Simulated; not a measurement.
# Ge5F: properties of a relaxed candidate

The task, for Ge5F: compute bands, density of states and charges.

Program: an electronic-structure code. Level of theory: DFT PBE, scalar-relativistic, plane waves, PAW. These are calculated values, not measurements.

1 further run of the same task is left out (set aside as unsound or not needed).

**1. The structure to begin with**

It takes space group P-62m (No. 189, hexagonal). Conventional cell: a = 5.085 Å, b = 5.085 Å, c = 4.774 Å, α = 90.00°, β = 90.00°, γ = 120.00°. Ge (site symmetry m2m) is surrounded by 10 Ge at 2.91 to 2.95 Å and 2 F at 2.92 Å. Around Ge (site symmetry -6) lie 9 Ge at 2.93 to 2.94 Å and 3 F at 2.94 Å. F (site symmetry -62m) is surrounded by 12 Ge at 2.92 to 2.94 Å.

Structure file:

```xyz
6
Lattice="5.0851 0.0000 0.0000 -2.5425 4.4038 0.0000 0.0000 0.0000 4.7737" Properties=species:S:1:pos:R:3 pbc="T T T"
Ge    3.4047    0.0000    2.3868
Ge    2.5425    1.4679    0.0000
Ge    0.8402    1.4553    2.3868
Ge   -1.7023    2.9485    2.3868
Ge    0.0000    2.9359    0.0000
F     0.0000    0.0000    0.0000
```

The cell was relaxed beforehand at this level, from a database cell with other species swapped in; it is a trial structure. At a tolerance of 0.05 Å it has space group P-62m (No. 189); it has 17.82 Å³/atom, an uncorrected energy of -0.07 eV/atom over the elements.

**2. Static run: bands, density of states and charges**

File input.yaml:

```yaml
crystal:
  lattice:
    - [5.0850707566, -2.9e-09, 0.0]
    - [-2.5425353758, 4.4038004567, 0.0]
    - [0.0, 0.0, 4.7736642562]
  atoms:
    - { symbol: Ge, position: [0.6695441518, 0.0, 0.5] }
    - { symbol: Ge, position: [0.6666666667, 0.3333333333, 0.0] }
    - { symbol: Ge, position: [0.3304558482, 0.3304558482, 0.5] }
    - { symbol: Ge, position: [0.0, 0.6695441518, 0.5] }
    - { symbol: Ge, position: [0.3333333333, 0.6666666667, 0.0] }
    - { symbol: F, position: [0.0, 0.0, 0.0] }
basis:
  ecutwfc: 420
kpoints:
  mp_grid: { grid: [12, 12, 8] }
  band_path:
    path:
      - [[0.0, 0.0, 0.0], [0.5, 0.0, 0.0], [0.33333333, 0.33333333, 0.0], [0.0, 0.0, 0.0], [0.0, 0.0, 0.5], [0.5, 0.0, 0.5], [0.33333333, 0.33333333, 0.5], [0.0, 0.0, 0.5]]
      - [[0.5, 0.0, 0.5], [0.5, 0.0, 0.0]]
      - [[0.33333333, 0.33333333, 0.5], [0.33333333, 0.33333333, 0.0]]
    npoints: 14
hamiltonian:
  xc: pbe
scf:
  occupations: { method: gaussian, width: 0.1 }
  n_extra_bands: 15
output:
  forces: true
  stress: true
  eigenvalues: true
  populations: true
  dos: { projected: true, de: 0.02, nscf_kmesh: { grid: [15, 15, 10] } }
  bader: true
  write_density: true
  write_potential: true
  elf: true
  volumetric_format: npy
```

On the command line:

```bash
> dft run input.yaml --threads 1 --pin off --max-ram 2560MiB --backend cpu --events-out ev --progress --plain --runs-dir out
```

Log:

```text
Warning: RAYON_NUM_THREADS=1 ignored (pool sized by the plan → 1); use --threads N
scf.n_extra_bands = 15 over 39 filled bands (N_el = 77.0): the run solves 54 bands
Engine: dft, x86_64-unknown-linux-gnu
Pseudopotentials: kind: paw
Pseudopotential: Ge, paw, valence charge 14, recommended cutoff 420 eV (normal), Ge.paw
Pseudopotential: F, paw, valence charge 7, recommended cutoff 420 eV (normal), F.paw
Functional definition: PBE
  parameter kappa = 0.804
  parameter beta = 0.06672455060314922
  exchange = pbe_x(kappa = kappa, mu = beta*pi^2/3)
  correlation = pbe_c(beta = beta)
Crystal: 6 atoms, lattice volume = 106.900 Å³
Basis set: ecut = 420 eV, 2097 PW (Γ), exchange–correlation on 72×72×64 points (8 copies of the dense FFT grid, shifted against one another)
Bands: 54, of which v1, the nominal top of the filled ones, is band 39 counted from 1 (38 counted from 0)
Symmetry: 12 space group operations
Space group: P-62m (ITA 189), of the structure as read, at distance tolerance 4.7e-5 Å
k-points: 95 of 1152 (time reversal used)
Non-local potential: Ge, projectors of the file, l = 0: 2, l = 1: 2, l = 2: 3, l = 3: 1
Non-local potential: F, projectors of the file, l = 0: 2, l = 1: 2, l = 2: 1
PAW form: soft (Blöchl's): semilocal exchange-correlation on the pseudo side does not see the compensation charge
PAW one-centre angular grid: Ge, 590 points (default); XC on 64 Gauss nodes
PAW one-centre angular grid: F, 110 points (default); XC on 64 Gauss nodes
Initial density: superposition of atomic densities (neutral atoms: chi_scale 0, normalization atom), corrected by the library's trained network
Initial wavefunctions: pseudopotential atomic-orbital guess
Functional: x = pbe(κ = 0.804, μ = 0.2195149727645171), c = pbe(β = 0.06672455060314922)
SCF iter   1: F=—  HF=-22280.963349 eV  |F-HF|=—  |Δ(HF+E_count)|=         —  Δρ=6.72e-3  dr2=5.89e-2  ethr=1.77e-3  ⟨swp⟩=5.6  Hψ=19346  notcnv=0  defer=256
preconditioner: auto → Kerker (q_TF=auto, 2.583 Å⁻¹)  [metal: Δε(μ)=0.005 eV  Ē_g=24.114 eV  σ=0.100 eV  W_gap=0.03  n_scr=26 (ndim 8)  ℏωp=31.5 eV  f_vac=0.000  D(μ)=2.68/eV (n_scr^D=20)]
SCF iter   2: F=—  HF=-22280.954970 eV  |F-HF|=—  |Δ(HF+E_count)|=   8.38e-3  Δρ=2.94e-3  dr2=1.76e-2  ethr=7.65e-5  ⟨swp⟩=1.1  Hψ=5992  notcnv=0  defer=310
SCF iter   3: F=—  HF=-22280.952036 eV  |F-HF|=—  |Δ(HF+E_count)|=   2.93e-3  Δρ=9.39e-4  dr2=2.71e-3  ethr=2.29e-5  ⟨swp⟩=1.9  Hψ=4627  notcnv=0  defer=310
SCF iter   4: F=—  HF=-22280.951251 eV  |F-HF|=—  |Δ(HF+E_count)|=   7.84e-4  Δρ=3.90e-4  dr2=4.82e-4  ethr=3.51e-6  ⟨swp⟩=2.1  Hψ=7921  notcnv=0  defer=310
SCF iter   5: F=—  HF=-22280.951062 eV  |F-HF|=—  |Δ(HF+E_count)|=   1.89e-4  Δρ=2.09e-4  dr2=4.85e-5  ethr=6.26e-7  ⟨swp⟩=3.0  Hψ=8105  notcnv=0  defer=310
SCF iter   6: F=—  HF=-22280.951193 eV  |F-HF|=—  |Δ(HF+E_count)|=   1.31e-4  Δρ=4.19e-5  dr2=2.45e-6  ethr=6.29e-8  ⟨swp⟩=2.0  Hψ=5601  notcnv=0  defer=310
SCF iter   7: F=—  HF=-22280.951193 eV  |F-HF|=—  |Δ(HF+E_count)|=   3.09e-7  Δρ=9.82e-6  dr2=1.86e-7  ethr=3.18e-9  ⟨swp⟩=2.0  Hψ=7977  notcnv=0  defer=310
SCF iter   8: F=-22280.951193 eV  HF=-22280.951193 eV  |F-HF|=4.25e-8  |Δ(HF+E_count)|=   1.09e-8  Δρ=3.79e-6  dr2=1.08e-8  ethr=1.30e-10  ⟨swp⟩=13.0  Hψ=33414  notcnv=0
SCF 1 converged in 8 iterations: F = -22280.951193 eV  dr2 = 1.08e-8
NSCF: frozen V_eff on 129 k-points
NSCF: frozen V_eff on 162 k-points
SCF converged after 8 iterations
Free energy (F): -22280.951193 eV
Harris-Foulkes:  -22280.951193 eV  (|F-HF|=4.25e-8)
Internal energy: -22280.938351 eV  (E = F + TS)
E sigma→0 (E₀):  -22280.944772 eV
Entropy (-TS):   -0.012842 eV (-2.140 meV/atom)
Fermi energy:    9.901452 eV
--- Per-component energies (eV) ---
  E_band       = -645.425851
  E_kinetic    = 753.598442
  E_local      = -11325.346399  (includes V_loc(G=0)·N_el)
  E_nonlocal   = 2146.840140
  E_hartree    = 4897.309897
  E_xc         = -456.384426
  E_vxc        = -422.826886  (∫ρ·V_xc dr)
  E_paw        = -10278.841213  (= ΣΔE_a)
  E_vpaw       = -1592.313327  (= ΣTr[D̂ρ^β])
  E_aug_tail   = 0.003422  (compensation charges beyond the density's cutoff)
  E_ewald      = -8018.118214
  E_smearing   = -0.012842  (= −TS)
  E_closure    = -0.000000  (closes the sum)
  Σ components = -22280.951193   (vs F -22280.951193, Δ=0.00e0)
--- Forces (eV/Å), atoms counted from 1 ---
  atom   1  Ge    -0.00087628     0.00000000    -0.00000000
  atom   2  Ge     0.00000000     0.00000000    -0.00000000
  atom   3  Ge     0.00043814     0.00075888     0.00000000
  atom   4  Ge     0.00043814    -0.00075888    -0.00000000
  atom   5  Ge     0.00000000    -0.00000000     0.00000000
  atom   6  F     -0.00000000    -0.00000000    -0.00000000
  max |Σ_I F_I| component: 3.10e-16 eV/Å
--- Stress (GPa, compression-positive) ---
        0.044924       0.000000      -0.000000
        0.000000       0.044924       0.000000
       -0.000000       0.000000       0.019334
  P = ⅓ Tr σ = 0.0364 GPa (0.364 kbar)
--- Band table (eV; the first three rows and the last of 95) ---
  k-point 0: bands = ["-14.9630", "-14.9461", "-14.9461", "-14.9311", "-14.9311", "-14.9217", "-14.9194", "-14.9013", "-14.9013", "-14.8975", "-14.8932", "-14.8910", "-14.8910", "-14.8853", "-14.8853", "-14.8357", "-14.8357", "-14.8282", "-14.8114", "-14.8114", "-14.7993", "-14.7993", "-14.7841", "-14.7841", "-14.7790", "-12.1676", "-2.6401", "2.6104", "3.4567", "3.5734", "3.5734", "4.4154", "5.6249", "5.6249", "7.0112", "7.5663", "7.5663", "8.2232", "9.8213", "10.7017", "10.7017", "10.9917", "11.5365", "11.5365", "14.2774", "14.2774", "16.2521", "16.2521", "16.7101", "18.3510", "18.3510", "20.5849", "23.4102", "23.4102"]
  k-point 1: bands = ["-14.9628", "-14.9433", "-14.9433", "-14.9319", "-14.9319", "-14.9242", "-14.9242", "-14.9023", "-14.9023", "-14.8942", "-14.8915", "-14.8909", "-14.8909", "-14.8851", "-14.8851", "-14.8351", "-14.8351", "-14.8274", "-14.8114", "-14.8114", "-14.7990", "-14.7990", "-14.7864", "-14.7864", "-14.7774", "-12.1661", "-2.5609", "1.9407", "3.5441", "3.6476", "3.6476", "5.1594", "5.6694", "5.6694", "6.7256", "7.4617", "7.4617", "8.7045", "8.8234", "9.8867", "9.8867", "12.1698", "12.1929", "12.1929", "14.2712", "14.2712", "16.2338", "16.9161", "16.9161", "18.3750", "18.3750", "20.7792", "22.4784", "23.4923"]
  k-point 2: bands = ["-14.9621", "-14.9360", "-14.9360", "-14.9336", "-14.9336", "-14.9328", "-14.9294", "-14.9045", "-14.9045", "-14.8912", "-14.8912", "-14.8893", "-14.8885", "-14.8847", "-14.8847", "-14.8337", "-14.8337", "-14.8252", "-14.8114", "-14.8114", "-14.7999", "-14.7999", "-14.7908", "-14.7908", "-14.7734", "-12.1626", "-2.3324", "0.9343", "3.7939", "3.8557", "3.8557", "5.7508", "5.7508", "5.9037", "6.8314", "7.2347", "7.2347", "7.6179", "8.9207", "8.9207", "9.6126", "12.3202", "12.3202", "13.8968", "15.1400", "15.1400", "15.1443", "18.1724", "18.1724", "18.5752", "18.5752", "19.9588", "22.0563", "23.7333"]
  k-point 94: bands = ["-14.9732", "-14.9654", "-14.9654", "-14.9414", "-14.9414", "-14.9311", "-14.9128", "-14.9053", "-14.9053", "-14.8943", "-14.8943", "-14.8931", "-14.8619", "-14.8569", "-14.8566", "-14.8566", "-14.8343", "-14.8343", "-14.8075", "-14.8023", "-14.8023", "-14.7953", "-14.7801", "-14.7801", "-14.7770", "-12.1472", "0.5949", "0.5949", "0.9775", "1.0278", "1.0278", "6.1838", "6.3413", "6.3413", "6.5442", "8.6279", "8.6279", "9.3780", "10.9919", "10.9919", "13.1564", "13.8621", "13.8621", "14.2289", "14.2289", "14.9779", "15.2414", "15.2414", "15.5982", "18.1231", "19.1386", "19.1503", "19.1503", "19.8786"]
--- Löwdin populations: 6 sites ---
  site symbol       q [e]
     0     Ge     13.8410
     1     Ge     13.8462
     2     Ge     13.8410
     3     Ge     13.8410
     4     Ge     13.8462
     5      F      7.5636
  spilling = 0.002872 (of n_electrons = 77.000000)
--- Bader charges: 6 sites ---
  site symbol  charge [e]  shift [e]
     0     Ge      0.1502     0.0000
     1     Ge      0.1616     0.0000
     2     Ge      0.1502     0.0000
     3     Ge      0.1501     0.0000
     4     Ge      0.1617     0.0000
     5      F     -0.7738     0.0000
  estimated error of the sums over rays = 2.3e-4 e
```

Run time: 2.4 min. Hardware: 1 thread of Intel Xeon Platinum 8488C (Sapphire Rapids), shared host; peak memory 0.88 GiB.

Site by site:

| atom | Löwdin electrons | Bader charge (e) | Bader volume (Å³) |
| --- | --- | --- | --- |
| Ge1 | 13.84 | +0.15 | 18.6 |
| Ge2 | 13.85 | +0.16 | 19.1 |
| Ge3 | 13.84 | +0.15 | 18.6 |
| Ge4 | 13.84 | +0.15 | 18.6 |
| Ge5 | 13.85 | +0.16 | 19.1 |
| F6 | 7.56 | -0.77 | 12.8 |

The Löwdin counts miss 0.22 of the 77 electrons, which the atomic orbitals do not span, so they are no charges.

From bands.tsv, the levels nearest the Fermi level at the path's corners, in eV from the Fermi level:

| point | band 36 | band 37 | band 38 | band 39 | band 40 | band 41 | band 42 | band 43 |
| --- | --- | --- | --- | --- | --- | --- | --- | --- |
| Γ | -2.33 | -2.33 | -1.68 | -0.08 | 0.80 | 0.80 | 1.09 | 1.64 |
| M | -2.97 | -1.84 | -0.44 | 0.12 | 0.76 | 1.03 | 1.99 | 2.40 |
| K | -2.87 | -2.44 | -0.86 | -0.86 | 0.69 | 0.87 | 3.13 | 3.13 |
| Γ | -2.33 | -2.33 | -1.68 | -0.08 | 0.80 | 0.80 | 1.09 | 1.64 |
| A | -2.48 | -2.48 | -2.28 | -2.28 | -1.58 | 1.36 | 2.13 | 2.13 |
| L | -1.90 | -1.15 | 0.98 | 1.40 | 2.28 | 2.47 | 3.14 | 3.83 |
| H | -1.27 | -1.27 | -0.52 | 1.09 | 1.09 | 3.25 | 3.96 | 3.96 |
| A | -2.48 | -2.48 | -2.28 | -2.28 | -1.58 | 1.36 | 2.13 | 2.13 |
| L | -1.90 | -1.15 | 0.98 | 1.40 | 2.28 | 2.47 | 3.14 | 3.83 |
| M | -2.97 | -1.84 | -0.44 | 0.12 | 0.76 | 1.03 | 1.99 | 2.40 |
| H | -1.27 | -1.27 | -0.52 | 1.09 | 1.09 | 3.25 | 3.96 | 3.96 |
| K | -2.87 | -2.44 | -0.86 | -0.86 | 0.69 | 0.87 | 3.13 | 3.13 |

States per cell in windows of 1 eV, from dos.tsv and pdos.tsv (zero at the Fermi level):

```csv
from,to,total,Ge 4s,Ge 4p,F 2p
-8,-7,1.74,1.18,0.50,0.04
-7,-6,1.92,1.37,0.47,0.06
-6,-5,1.06,0.74,0.24,0.08
-5,-4,3.24,0.20,1.27,1.74
-4,-3,3.95,0.43,1.11,2.37
-3,-2,2.69,0.31,1.64,0.69
-2,-1,2.52,0.35,1.79,0.33
-1,0,2.51,0.42,1.85,0.18
0,1,2.45,0.37,1.89,0.12
1,2,2.68,0.31,2.18,0.08
2,3,2.98,0.24,2.53,0.08
3,4,2.92,0.21,2.50,0.03
4,5,2.98,0.16,2.57,0.02
5,6,2.92,0.15,2.52,0.02
```

Below -8 eV lie 57 or so more states.

Density in a lattice plane of the grid's cell (edges 5.09 and 5.09 Å, at 0.000 of the third edge), which holds Ge and F.

Values in e/Å³, 12 rows by 12 columns:
```
 5.51  1.03  0.17  0.10  0.20  0.29  0.30  0.19  0.11  0.17  1.00  5.25
 0.57  0.17  0.11  0.24  0.68  1.10  0.60  0.24  0.11  0.16  0.53  1.00
 0.11  0.10  0.25  1.28 10.36  8.18  0.93  0.23  0.10  0.10  0.16  0.17
 0.11  0.21  0.69 10.36 46.67  9.30  0.61  0.19  0.11  0.10  0.11  0.11
 0.17  0.30  1.10  8.18  9.30  1.22  0.29  0.17  0.19  0.23  0.24  0.19
 0.21  0.30  0.59  0.93  0.61  0.30  0.22  0.29  0.61  0.93  0.60  0.30
 0.16  0.18  0.23  0.23  0.20  0.18  0.30  1.22  9.30  8.18  1.10  0.29
 0.11  0.10  0.11  0.10  0.10  0.20  0.61  9.30 46.67 10.36  0.68  0.20
 0.10  0.17  0.16  0.10  0.10  0.23  0.93  8.18 10.36  1.28  0.24  0.10
 0.57  1.00  0.53  0.16  0.11  0.23  0.59  1.10  0.69  0.25  0.11  0.17
 5.51  5.25  1.00  0.17  0.10  0.18  0.30  0.30  0.21  0.10  0.17  1.03
14.00  5.51  0.57  0.10  0.11  0.16  0.21  0.17  0.11  0.11  0.57  5.51
```
Columns run along the first of these edges and rows up along the second, over one cell in 12 and 12 even steps from the bottom left corner. Atoms in the plane (fractional): Ge at (0.67, 0.33), Ge at (0.33, 0.67), F at (0.00, 0.00).

ELF in the same plane.

Ten even steps from '0' (0.03) to '9' (0.80):
```
799841012455554210158997
998410134555554210269999
963101345444544200258999
410023443223444200135666
001244320002444200012221
013444100002444210000000
235542002013544211111111
455542000135554333333333
555543112455555544444455
555544445555555554444556
555444444555555421134555
333333333445553100024555
211111112345531020024443
000000001244420000144431
012211001244420002344210
467653100244432234432002
999985200244544554310137
999996200245555543101489
779985101245555431014899
579973001245554310037997
```
Columns run along the first of these edges and rows up along the second, over one cell in 24 and 20 even steps from the bottom left corner. Atoms in the plane (fractional): Ge at (0.67, 0.33), Ge at (0.33, 0.67), F at (0.00, 0.00).

Both are smooth fields of the valence electrons: close to the nuclei they are not physical.

Maxima of ELF outside the ion cores: 0.81 in the shell around F, 0.6 Å from F; 0.50 on the Ge–Ge line, 1.3 Å from Ge.

**3. Changing settings: dispersion d3bjatm, preconditioner kerker**

File input.yaml:

```yaml
crystal:
  lattice:
    - [5.0850707566, -2.9e-09, 0.0]
    - [-2.5425353758, 4.4038004567, 0.0]
    - [0.0, 0.0, 4.7736642562]
  atoms:
    - { symbol: Ge, position: [0.6695441518, 0.0, 0.5] }
    - { symbol: Ge, position: [0.6666666667, 0.3333333333, 0.0] }
    - { symbol: Ge, position: [0.3304558482, 0.3304558482, 0.5] }
    - { symbol: Ge, position: [0.0, 0.6695441518, 0.5] }
    - { symbol: Ge, position: [0.3333333333, 0.6666666667, 0.0] }
    - { symbol: F, position: [0.0, 0.0, 0.0] }
basis:
  ecutwfc: 420
kpoints:
  mp_grid: { grid: [12, 12, 8] }
hamiltonian:
  xc: pbe
  dispersion: d3bjatm
scf:
  occupations: { method: gaussian, width: 0.1 }
  mixing: { preconditioner: kerker }
output:
  forces: true
  eigenvalues: true
  stress: true
```

On the command line:

```bash
> dft run input.yaml --threads 1 --pin off --max-ram 2560MiB --backend cpu --events-out ev --progress --plain --runs-dir out
```

Log, cut to the lines that bear on the results:

```text
Warning: RAYON_NUM_THREADS=1 ignored (pool sized by the plan → 1); use --threads N
[...]
[... 4 set-up lines as earlier in the session ...]
[...]
Crystal: 6 atoms, lattice volume = 106.900 Å³
Basis set: ecut = 420 eV, 2097 PW (Γ), exchange–correlation on 72×72×64 points (8 copies of the dense FFT grid, shifted against one another)
Bands: 47, of which v1, the nominal top of the filled ones, is band 39 counted from 1 (38 counted from 0)
[... 2 set-up lines as earlier in the session ...]
k-points: 95 of 1152 (time reversal used)
[...]
SCF iter   1: F=—  HF=-22282.605497 eV  |F-HF|=—  |Δ(HF+E_count)|=         —  Δρ=6.74e-3  dr2=5.95e-2  ethr=1.77e-3  ⟨swp⟩=6.2  Hψ=16084  notcnv=0  defer=10
[...]
SCF iter   9: F=-22282.593376 eV  HF=-22282.593376 eV  |F-HF|=3.46e-10  |Δ(HF+E_count)|=   5.46e-8  Δρ=2.40e-6  dr2=7.05e-9  ethr=6.18e-11  ⟨swp⟩=3.8  Hψ=12352  notcnv=0
[...]
SCF converged after 9 iterations
Free energy (F): -22282.593376 eV
[...]
E sigma→0 (E₀):  -22282.586955 eV
Entropy (-TS):   -0.012842 eV (-2.140 meV/atom)
Fermi energy:    9.901449 eV
[...]
--- Forces (eV/Å), atoms counted from 1 ---
  atom   1  Ge    -0.00084743     0.00000000    -0.00000000
  atom   2  Ge    -0.00000000     0.00000000    -0.00000000
  atom   3  Ge     0.00042371     0.00073389     0.00000000
  atom   4  Ge     0.00042371    -0.00073389    -0.00000000
  atom   5  Ge     0.00000000    -0.00000000     0.00000000
  atom   6  F     -0.00000000    -0.00000000    -0.00000000
[...]
--- Stress (GPa, compression-positive) ---
       -2.221015      -0.000000      -0.000000
        0.000000      -2.221015       0.000000
       -0.000000       0.000000      -2.226333
  P = ⅓ Tr σ = -2.2228 GPa (-22.228 kbar)
--- Band table (eV; the first three rows and the last of 95) ---
[...]
```

It took 29 s on 1 thread of Intel Xeon Platinum 8488C (Sapphire Rapids), shared host; peak memory 0.62 GiB.

| run | ending | energy change | pressure (GPa) | gap (eV) | force (eV/Å) | cycles | time |
| --- | --- | --- | --- | --- | --- | --- | --- |
| step 2 | converged | 0 | 0.0 | 0.00 | 0.00 | 8 | 2.4 min |
| variant | converged | -273.7 meV/atom (offset of the dispersion model) | -2.2 | 0.00 | 0.00 | 9 | 29 s |

The dispersion term adds attraction between atoms and pulls the pressure down.

**4. Results**

```
                 quantity                         value
                      gap                  none (metal)
states at the Fermi level          2.38 per eV per cell
            Bader charges  Ge +0.15 to +0.16, F -0.77 e
```

In words: It comes out metallic. Of the projected weight within 0.25 eV of the Fermi level, the largest part is Ge 4p (77 %). Bader charges reach 0.8 e, so charge transfer in this metal is moderate. Spin polarisation is off in the runs that give these values; a magnetic solution could lie lower.
